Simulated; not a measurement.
**CH₄AlGaOS: single points with varied inputs**

Aim: run CH₄AlGaOS under a spread of inputs, and see what each costs and gives.

Program: an electronic-structure code, Gaussian basis. Level of theory: the settings change from run to run. These are calculated values, not measurements.

## (1) The relaxed structure

An earlier PBE0-D4 in a triple-zeta def2 set relaxation fixed the geometry.

9 atoms, charge 0, spin multiplicity 1.

Atoms are counted from 1 here; the program's logs count them from 0.

Bond lengths: Al1–O2 1.677 Å, Al1–H6 1.583 Å, Al1–H7 1.583 Å, O2–Ga3 1.768 Å, Ga3–C4 1.978 Å, Ga3–H8 1.555 Å, C4–S5 1.612 Å, C4–H9 1.094 Å. Angles: O2–Al1–H6 118.6°, O2–Al1–H7 118.5°, H6–Al1–H7 122.9°, Al1–O2–Ga3 177.9°, O2–Ga3–C4 115.9°, O2–Ga3–H8 119.7°, C4–Ga3–H8 124.4°, Ga3–C4–S5 120.5°, Ga3–C4–H9 120.9°, S5–C4–H9 118.7°.

## (2) r2SCAN/aug-cc-pVDZ

Options: charge -1, multiplicity 2, rVV10 dispersion.

Input file in.yaml:

```yaml
crystal:
  periodic: [false, false, false]
  atoms:
    - {symbol: Al, position_ang: [0.886652, 0.412225, -2.288815]}
    - {symbol: O, position_ang: [0.607063, 0.019589, -0.682287]}
    - {symbol: Ga, position_ang: [0.373808, -0.408693, 1.017469]}
    - {symbol: C, position_ang: [-1.442604, -0.110386, 1.741350]}
    - {symbol: S, position_ang: [-1.751173, -0.362112, 3.303495]}
    - {symbol: H, position_ang: [1.356360, 1.883194, -2.638002]}
    - {symbol: H, position_ang: [0.657414, -0.701607, -3.390529]}
    - {symbol: H, position_ang: [1.566690, -0.968842, 1.842036]}
    - {symbol: H, position_ang: [-2.254210, 0.236632, 1.095293]}
basis:
  gaussian: {orbitals: aug-cc-pVDZ}
total_charge: -1
magnetization: {spin_polarized: true, initial_magnetization: 1}
hamiltonian: {xc: {name: r2SCAN}, dispersion: rvv10}
```

Started as:

```
$ dft run in.yaml --threads 4 --pin off --events-out ev --progress --plain --max-ram 10444MiB
```

Log:

```text
Functional definition: r2SCAN+rVV10
  name "r2SCAN+rVV10"
  cite "Furness, Kaplan, Ning, Perdew & Sun, J. Phys. Chem. Lett. 11, 8208 (2020) doi:10.1021/acs.jpclett.0c02405"
  cite "Furness, Kaplan, Ning, Perdew & Sun, J. Phys. Chem. Lett. 11, 9248 (2020) doi:10.1021/acs.jpclett.0c03077"
  cite "Vydrov & Van Voorhis, J. Chem. Phys. 133, 244103 (2010) doi:10.1063/1.3521275"
  cite "Sabatini, Gorni & de Gironcoli, Phys. Rev. B 87, 041108(R) (2013) doi:10.1103/PhysRevB.87.041108"
  cite "Ning et al., Phys. Rev. B 106, 075422 (2022) doi:10.1103/PhysRevB.106.075422"
  parent "r2scan"
  parameter k0 = 0.174
  parameter k1 = 0.065
  parameter a1 = 4.9479
  exchange = r2scan_x(k0 = k0, k1 = k1, a1 = a1)
  correlation = r2scan_c + rvv10(11.95, 0.0093)
1749 factors; their error is unknown
mean field evaluation 1: about -72944.3232 eV, gradient 4.6e1 eV
mean field evaluation 2: about -72877.9395 eV, gradient 1.1e2 eV
mean field evaluation 4: about -72953.0334 eV, gradient 1.4e1 eV
mean field evaluation 8: about -72954.1300 eV, gradient 1.4e0 eV
mean field evaluation 16: about -72954.1138 eV, gradient 5.0e-3 eV
mean field evaluation 32: about -72948.9027 eV, gradient 1.5e1 eV
mean field evaluation 64: about -72953.3427 eV, gradient 3.9e0 eV
mean field -72954.11376606 eV, -2681.0142308282 hartree, gradient 1.5e-5 eV, S^2 0.754794; 6 other end points of the search recorded, 0 dependent functions left out
reference -72954.11385176 eV, -2681.0142339776 hartree; 40, 39 occupied and 132, 133 virtual orbitals, 1749 factors
Total energy: -72954.11385176 eV, -2681.0142339776 hartree
```

It took 23 s on 4 threads of Intel Xeon Platinum 8488C, shared host; peak memory 0.56 GiB.

⟨S²⟩ 0.755.

## (3) r2SCAN/def2-TZVPD

Changes to in.yaml since step 2:

```diff
@@ -13,5 +13,4 @@
 basis:
-  gaussian: {orbitals: aug-cc-pVDZ}
-total_charge: -1
-magnetization: {spin_polarized: true, initial_magnetization: 1}
-hamiltonian: {xc: {name: r2SCAN}, dispersion: rvv10}
+  gaussian: {orbitals: def2-TZVPD}
+hamiltonian: {xc: {name: r2SCAN}}
+output: {forces: true}
```

Launched as before.

Log, cut to the lines that bear on the results:

```text
Functional definition: r2SCAN
  name "r2SCAN"
  cite "Furness, Kaplan, Ning, Perdew & Sun, J. Phys. Chem. Lett. 11, 8208 (2020) doi:10.1021/acs.jpclett.0c02405"
  cite "Furness, Kaplan, Ning, Perdew & Sun, J. Phys. Chem. Lett. 11, 9248 (2020) doi:10.1021/acs.jpclett.0c03077"
  parent r2scan
[...]
1495 factors; their error is unknown
[...]
mean field -72958.75028497 eV, -2681.1846197557 hartree, gradient 1.7e-5 eV, S^2 0.000000; 0 other end points of the search recorded, 0 dependent functions left out
[...]
reference -72958.75030985 eV, -2681.1846206698 hartree; 39, 39 occupied and 217, 217 virtual orbitals, 1495 factors
Total energy: -72958.75030985 eV, -2681.1846206698 hartree
Atom 0 at     0.886652     0.412225    -2.288815 Å, force     0.023950     0.027305    -0.118260 eV/Å
Atom 1 at     0.607063     0.019589    -0.682287 Å, force    -0.018164    -0.012214     0.056990 eV/Å
Atom 2 at     0.373808    -0.408693     1.017469 Å, force     0.057855    -0.040363     0.073548 eV/Å
Atom 3 at    -1.442604    -0.110386     1.741350 Å, force     0.075515     0.025593    -0.222083 eV/Å
Atom 4 at    -1.751173    -0.362112     3.303495 Å, force    -0.053933    -0.043410     0.274571 eV/Å
Atom 5 at     1.356360     1.883194    -2.638002 Å, force    -0.003610    -0.008696     0.007919 eV/Å
Atom 6 at     0.657414    -0.701607    -3.390529 Å, force     0.000013     0.005240     0.013370 eV/Å
Atom 7 at     1.566690    -0.968842     1.842036 Å, force    -0.054569     0.028578    -0.042192 eV/Å
Atom 8 at    -2.254210     0.236632     1.095293 Å, force    -0.027057     0.017968    -0.043864 eV/Å
Dipole moment:     0.031066     0.011924    -0.157803 e Å
```

Wall time 6 s (4 threads of Intel Xeon Platinum 8488C, shared host).

Largest force 0.283 eV/Å, dipole 0.77 D.

## (4) revPBE/cc-pVTZ-DK

This run has charge -1, multiplicity 2, D3(BJ) dispersion, high accuracy, the search for lower states set to light.

Changes to in.yaml since step 3:

```diff
@@ -13,4 +13,7 @@
 basis:
-  gaussian: {orbitals: def2-TZVPD}
-hamiltonian: {xc: {name: r2SCAN}}
-output: {forces: true}
+  gaussian: {orbitals: cc-pVTZ-DK}
+total_charge: -1
+magnetization: {spin_polarized: true, initial_magnetization: 1}
+hamiltonian: {xc: {name: revPBE}, dispersion: d3bj}
+accuracy: high
+scf: {lower_state_search: light}
```

The command is unchanged.

Log, cut to the lines that bear on the results:

```text
Functional definition: revPBE
  name "revPBE"
  cite "Zhang & Yang, Phys. Rev. Lett. 80, 890 (1998) doi:10.1103/PhysRevLett.80.890"
  cite "Perdew, Burke & Ernzerhof, Phys. Rev. Lett. 77, 3865 (1996) doi:10.1103/PhysRevLett.77.3865"
[...]
3852 factors; integrals over basis functions are off by at most 2.2e-8 eV
[...]
mean field -73516.98700924 eV, -2701.6994409861 hartree, gradient 7.0e-8 eV, S^2 0.752425; 6 other end points of the search recorded, 0 dependent functions left out
reference -73516.98701477 eV, -2701.6994411891 hartree; 40, 39 occupied and 187, 188 virtual orbitals, 3852 factors
Total energy: -73517.41061269 eV, -2701.7150081258 hartree
Relativity: scalar
```

It took 33 s on 4 threads of Intel Xeon Platinum 8488C, shared host; peak memory 1.5 GiB.

⟨S²⟩ 0.752.

## (5) SVWN5/def2-TZVPD

This run has coordinates scaled by 1.05, a grid of angular degree 11.

Input file in.yaml:

```yaml
crystal:
  periodic: [false, false, false]
  atoms:
    - {symbol: Al, position_ang: [0.930984, 0.432836, -2.403256]}
    - {symbol: O, position_ang: [0.637416, 0.020568, -0.716401]}
    - {symbol: Ga, position_ang: [0.392498, -0.429127, 1.068343]}
    - {symbol: C, position_ang: [-1.514734, -0.115905, 1.828417]}
    - {symbol: S, position_ang: [-1.838732, -0.380218, 3.468670]}
    - {symbol: H, position_ang: [1.424178, 1.977354, -2.769902]}
    - {symbol: H, position_ang: [0.690285, -0.736687, -3.560056]}
    - {symbol: H, position_ang: [1.645025, -1.017284, 1.934138]}
    - {symbol: H, position_ang: [-2.366920, 0.248464, 1.150057]}
basis:
  gaussian: {orbitals: def2-TZVPD, final_grid: {core_spheres: 5, valence_spheres: 4, degree: 11}}
hamiltonian: {xc: {name: SVWN5}}
output: {forces: true}
```

The command is unchanged.

Log, cut to the lines that bear on the results:

```text
Functional definition: SVWN5
  name "SVWN5"
  cite "Dirac, Proc. Camb. Phil. Soc. 26, 376 (1930) doi:10.1017/S0305004100016108"
  cite "Slater, Phys. Rev. 81, 385 (1951) doi:10.1103/PhysRev.81.385"
  cite "Vosko, Wilk & Nusair, Can. J. Phys. 58, 1200 (1980) doi:10.1139/p80-159"
[...]
1495 factors; their error is unknown
[...]
mean field -72789.05352111 eV, -2674.9483787083 hartree, gradient 5.9e-5 eV, S^2 0.000000; 1 other end points of the search recorded, 0 dependent functions left out
[...]
reference -72789.05361456 eV, -2674.9483821426 hartree; 39, 39 occupied and 217, 217 virtual orbitals, 1495 factors
Total energy: -72789.05361456 eV, -2674.9483821426 hartree
Atom 0 at     0.930984     0.432836    -2.403256 Å, force    -0.191406    -0.255241     1.136022 eV/Å
Atom 1 at     0.637416     0.020568    -0.716401 Å, force     0.019989    -0.020554     0.049463 eV/Å
Atom 2 at     0.392498    -0.429127     1.068343 Å, force    -0.237422     0.291886    -0.892351 eV/Å
Atom 3 at    -1.514734    -0.115905     1.828417 Å, force    -0.346599    -0.151829     1.339496 eV/Å
Atom 4 at    -1.838732    -0.380218     3.468670 Å, force     0.652841     0.444445    -2.701443 eV/Å
Atom 5 at     1.424178     1.977354    -2.769902 Å, force    -0.237171    -0.737668     0.237089 eV/Å
Atom 6 at     0.690285    -0.736687    -3.560056 Å, force     0.108683     0.535231     0.604372 eV/Å
Atom 7 at     1.645025    -1.017284     1.934138 Å, force    -0.734392     0.349533    -0.526208 eV/Å
Atom 8 at    -2.366920     0.248464     1.150057 Å, force     0.965478    -0.455803     0.753560 eV/Å
Dipole moment:     0.038433     0.008051    -0.144479 e Å
```

It took 2.2 s on 4 threads of Intel Xeon Platinum 8488C, shared host.

Largest force 2.815 eV/Å, dipole 0.72 D.

## (6) RPA/STO-3G

Input file in.yaml:

```yaml
crystal:
  periodic: [false, false, false]
  atoms:
    - {symbol: Al, position_ang: [0.886652, 0.412225, -2.288815]}
    - {symbol: O, position_ang: [0.607063, 0.019589, -0.682287]}
    - {symbol: Ga, position_ang: [0.373808, -0.408693, 1.017469]}
    - {symbol: C, position_ang: [-1.442604, -0.110386, 1.741350]}
    - {symbol: S, position_ang: [-1.751173, -0.362112, 3.303495]}
    - {symbol: H, position_ang: [1.356360, 1.883194, -2.638002]}
    - {symbol: H, position_ang: [0.657414, -0.701607, -3.390529]}
    - {symbol: H, position_ang: [1.566690, -0.968842, 1.842036]}
    - {symbol: H, position_ang: [-2.254210, 0.236632, 1.095293]}
basis:
  gaussian: {orbitals: STO-3G}
hamiltonian: {xc: {name: HF}}
correlation: {method: rpa}
```

The command is unchanged.

Log:

```text
Functional definition: HF
  name "HF"
  cite "Fock, Z. Phys. 61, 126 (1930) doi:10.1007/BF01340294"
  parent pbe
  exchange = exact_x
  correlation = 0
567 factors; integrals over basis functions are off by at most 7.9e-5 eV
mean field evaluation 1: about -72013.4474 eV, gradient 3.5e1 eV
mean field evaluation 2: about -72013.5218 eV, gradient 3.5e1 eV
mean field evaluation 4: about -72018.5032 eV, gradient 2.8e0 eV
mean field evaluation 8: about -72018.5738 eV, gradient 9.6e-2 eV
mean field evaluation 16: about -72011.1527 eV, gradient 1.6e1 eV
mean field -72018.57243200 eV, -2646.6337209343 hartree, gradient 2.3e-6 eV, S^2 0.000000; 1 other end points of the search recorded, 0 dependent functions left out; unrestricted orbitals would lower it
21 core orbitals not correlated: weight in the atoms' cores, before any rotation towards them, 0.999 or more for the frozen orbitals, at most 0.000 for the correlated occupied ones
reference -72018.57243200 eV, -2646.6337209343 hartree; 18, 18 occupied and 11, 11 virtual orbitals, 567 factors
Total energy: -72025.73157836 eV, -2646.8968147106 hartree
```

Wall time 0.5 s (4 threads of Intel Xeon Platinum 8488C, shared host).

(Continued in part 2 of 2.)
